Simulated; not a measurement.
**BH5SSi2: inputs that go wrong**

3 inputs were typed for BH5SSi2. Each is run as it stands; the log then has to tell whether the result can be used.

The runs use an electronic-structure code, Gaussian basis; the settings change from run to run.

## 1. The geometry

An earlier PBE0-D4 in a triple-zeta def2 set relaxation fixed the geometry.

SMILES `SB1[SiH2][SiH2]1`, 9 atoms, charge 0, spin multiplicity 1.

Atoms are counted from 1 here; the program's logs count them from 0.

Bond lengths: S1–B2 1.756 Å, S1–H5 1.349 Å, B2–Si3 1.957 Å, B2–Si4 1.951 Å, Si3–Si4 2.377 Å, Si3–H6 1.484 Å, Si3–H7 1.485 Å, Si4–H8 1.483 Å, Si4–H9 1.485 Å. Angles: B2–S1–H5 100.9°, S1–B2–Si3 128.8°, S1–B2–Si4 136.4°, Si3–B2–Si4 74.9°, B2–Si3–Si4 52.4°, B2–Si3–H6 119.5°, B2–Si3–H7 123.8°, Si4–Si3–H6 101.1°, Si4–Si3–H7 134.2°, H6–Si3–H7 112.8°, B2–Si4–Si3 52.6°, B2–Si4–H8 119.1°, B2–Si4–H9 123.6°, Si3–Si4–H8 101.2°, Si3–Si4–H9 135.0°, H8–Si4–H9 112.7°.

## 2. Input 1

File in.yaml:

```yaml
crystal:
  periodic: [false, false, false]
  atoms:
    - {symbol: S, position_ang: [-1.049116, 1.026340, -1.978605]}
    - {symbol: B, position_ang: [-0.551201, 0.345240, -0.374136]}
    - {symbol: Si, position_ang: [1.401779, 0.707789, 0.279344]}
    - {symbol: Si, position_ang: [-0.314600, -1.006006, 0.903239]}
    - {symbol: H, position_ang: [-2.281649, 0.169515, -2.120207]}
    - {symbol: H, position_ang: [1.665615, 1.248963, 1.733994]}
    - {symbol: H, position_ang: [2.595952, 0.763912, -0.624189]}
    - {symbol: H, position_ang: [-0.604514, -1.003572, 2.102548]}
    - {symbol: H, position_ang: [-0.633933, -2.522200, 0.141000]}
basis:
  gaussian: {orbitals: def2-TZVPP, final_grid: {core_spheres: 5, valence_spheres: 4, degree: 11}, nuclear_model: gaussian}
hamiltonian: {xc: {name: SVWN5}}
relax: {f_tol: 0.0001, max_steps: 2}
```

On the command line:

```console
> dft run in.yaml --threads 2 --pin off --events-out ev --progress --plain --max-ram 4352MiB
```

The program printed:

```text
Functional definition: SVWN5
  name "SVWN5"
  cite "Dirac, Proc. Camb. Phil. Soc. 26, 376 (1930) doi:10.1017/S0305004100016108"
  cite "Slater, Phys. Rev. 81, 385 (1951) doi:10.1103/PhysRev.81.385"
  cite "Vosko, Wilk & Nusair, Can. J. Phys. 58, 1200 (1980) doi:10.1139/p80-159"
  exchange = slater_x
  correlation = vwn5_c
1324 factors; their error is unknown
mean field evaluation 1: about -27231.1508 eV, gradient 4.6e1 eV
mean field evaluation 2: about -27206.6614 eV, gradient 8.9e1 eV
mean field evaluation 4: about -27237.8727 eV, gradient 7.5e0 eV
mean field evaluation 8: about -27238.0578 eV, gradient 5.1e-1 eV
mean field evaluation 16: about -27238.0212 eV, gradient 2.8e-3 eV
mean field -27238.02119949 eV, -1000.9788164875 hartree, gradient 5.5e-5 eV, S^2 0.000000; 0 other end points of the search recorded, 0 dependent functions left out
the calculation of the forces begins
reference -27238.02123320 eV, -1000.9788177263 hartree; 27, 27 occupied and 200, 200 virtual orbitals, 1324 factors
relax step   1: F+E_penalty+E_count = -27238.02119949 eV  Δ(F+E_penalty+E_count) = +0.000e0 eV  max|allowed force component| = 9.075e0 eV/Å  Δτ_max = 0.0000 Å  (34 SCF iters, accepted)
these checks for a lower state are left out or cut short: starts, cluster_reference, orbital_swaps, neighbouring_geometries, increment
1324 factors; their error is unknown
mean field -27239.64820427 eV, -1001.0386078103 hartree, gradient 2.0e-5 eV, S^2 0.000000; 0 other end points of the search recorded, 0 dependent functions left out
the calculation of the forces begins
reference -27239.64823604 eV, -1001.0386089779 hartree; 27, 27 occupied and 200, 200 virtual orbitals, 1324 factors
relax step   2: F+E_penalty+E_count = -27239.64820427 eV  Δ(F+E_penalty+E_count) = -1.627e0 eV  max|allowed force component| = 2.517e0 eV/Å  Δτ_max = 0.1946 Å  (40 SCF iters, accepted)
Error: geometry relaxation did not converge after 2 steps: max|allowed force component| = 2.52e0 eV/Å (threshold 1.0e-4). Raise `relax.max_steps` over both its present limit and 2, loosen `relax.f_tol`, or start from a geometry closer to equilibrium. Where this run's directory can be resumed (`checkpoint.write`), a resume goes on for up to `relax.max_steps` more
```

Wall time 3.5 s (2 threads of Arm Neoverse V2, shared host).

What is wrong: It stopped unconverged. The relaxation is allowed too few steps for its threshold. The start was also shaken off the relaxed geometry, so there is far to go. Cure: raise relax.max_steps.

## 3. Input 2

File in.yaml:

```yaml
crystal:
  periodic: [false, false, false]
  atoms:
    - {symbol: S, position_ang: [-1.135654, 0.958958, -2.079717]}
    - {symbol: B, position_ang: [-0.459623, 0.573932, -0.392388]}
    - {symbol: Si, position_ang: [1.286033, 0.727118, 0.349408]}
    - {symbol: Si, position_ang: [-0.406943, -1.079219, 0.609449]}
    - {symbol: H, position_ang: [-2.269842, 0.061923, -2.224116]}
    - {symbol: H, position_ang: [1.622973, 1.209965, 1.666498]}
    - {symbol: H, position_ang: [2.428790, 0.698628, -0.555580]}
    - {symbol: H, position_ang: [-0.579815, -0.903630, 2.142879]}
    - {symbol: H, position_ang: [-0.711844, -2.366237, 0.165736]}
basis:
  gaussian: {orbitals: def2-TZVPD}
total_charge: 1
magnetization: {spin_polarized: true, initial_magnetization: 2}
hamiltonian: {xc: {name: B2PLYP}}
scf: {lower_state_search: full}
output: {forces: true}
```

Same command.

The program printed:

```text
Error: a molecule whose nuclei and cores have a total charge of 54 cannot have a net charge of 1 together with 2 unpaired electrons
```

Wall time 0.05 s (2 threads of Arm Neoverse V2, shared host).

Diagnosis: The program refused the input. The number of unpaired electrons doesn't fit the electron count. Its coordinates are also moved off the relaxed structure. Fix: make charge and initial_magnetization agree: an even electron count takes an even number of unpaired electrons.

## 4. Input 3

File in.yaml:

```yaml
crystal:
  periodic: [false, false, false]
  atoms:
    - {symbol: S, position_ang: [-1.089228, 0.997836, -2.006080]}
    - {symbol: B, position_ang: [-0.533988, 0.592767, -0.390315]}
    - {symbol: Si, position_ang: [1.279301, 0.674884, 0.341050]}
    - {symbol: Si, position_ang: [-0.342244, -1.031779, 0.672561]}
    - {symbol: H, position_ang: [-2.119266, 0.138369, -2.144292]}
    - {symbol: H, position_ang: [1.484911, 1.147588, 1.732126]}
    - {symbol: H, position_ang: [2.501678, 0.793780, -0.493199]}
    - {symbol: H, position_ang: [-0.538084, -0.961613, 2.141297]}
    - {symbol: H, position_ang: [-0.554481, -2.398133, 0.129755]}
basis:
  gaussian: {orbitals: def2-SVP}
magnetization: {spin_polarized: true, initial_magnetization: 4}
hamiltonian: {xc: {name: SVWN5}}
```

The command is unchanged.

The program printed:

```text
Functional definition: SVWN5
  name "SVWN5"
  cite "Dirac, Proc. Camb. Phil. Soc. 26, 376 (1930) doi:10.1017/S0305004100016108"
  cite "Slater, Phys. Rev. 81, 385 (1951) doi:10.1103/PhysRev.81.385"
  cite "Vosko, Wilk & Nusair, Can. J. Phys. 58, 1200 (1980) doi:10.1139/p80-159"
  exchange = slater_x
  correlation = vwn5_c
1041 factors; their error is unknown
mean field evaluation 1: about -27217.6457 eV, gradient 2.7e1 eV
mean field evaluation 2: about -27199.9963 eV, gradient 5.1e1 eV
mean field evaluation 4: about -27221.9142 eV, gradient 1.1e1 eV
mean field evaluation 8: about -27223.0526 eV, gradient 1.6e-1 eV
mean field evaluation 16: about -27222.9693 eV, gradient 6.1e-4 eV
mean field evaluation 32: about -27221.8834 eV, gradient 2.7e0 eV
mean field -27222.96932240 eV, -1000.4256702067 hartree, gradient 1.1e-5 eV, S^2 6.004979; 4 other end points of the search recorded, 0 dependent functions left out
reference -27222.96935546 eV, -1000.4256714218 hartree; 29, 25 occupied and 64, 68 virtual orbitals, 1041 factors
Total energy: -27222.96935546 eV, -1000.4256714218 hartree
```

It took 2.3 s on 2 threads of Arm Neoverse V2, shared host.

What is wrong: It ended without an error, which proves nothing about the input. The spin is set far too high for this molecule. It asks for 4 unpaired electrons; the ground state has 0. Its energy belongs to an excited spin state, not the ground state. Fix: set initial_magnetization back to that of the ground state.

## 5. How the tries ended

| input | level | ended | cause | time |
| --- | --- | --- | --- | --- |
| 1 | SVWN5/def2-TZVPP | not converged | the relaxation is allowed too few steps for its threshold | 3.5 s |
| 2 | B2PLYP/def2-TZVPD | refused | the number of unpaired electrons doesn't fit the electron count | 0.05 s |
| 3 | SVWN5/def2-SVP | converged | the spin is set far too high for this molecule | 2.3 s |

1 not converged, 1 refused, 1 converged. A refusal costs next to no computing time. The dangerous case is the input that converges on a wrong geometry, charge, spin, basis or grid: often only a look at the input shows it.
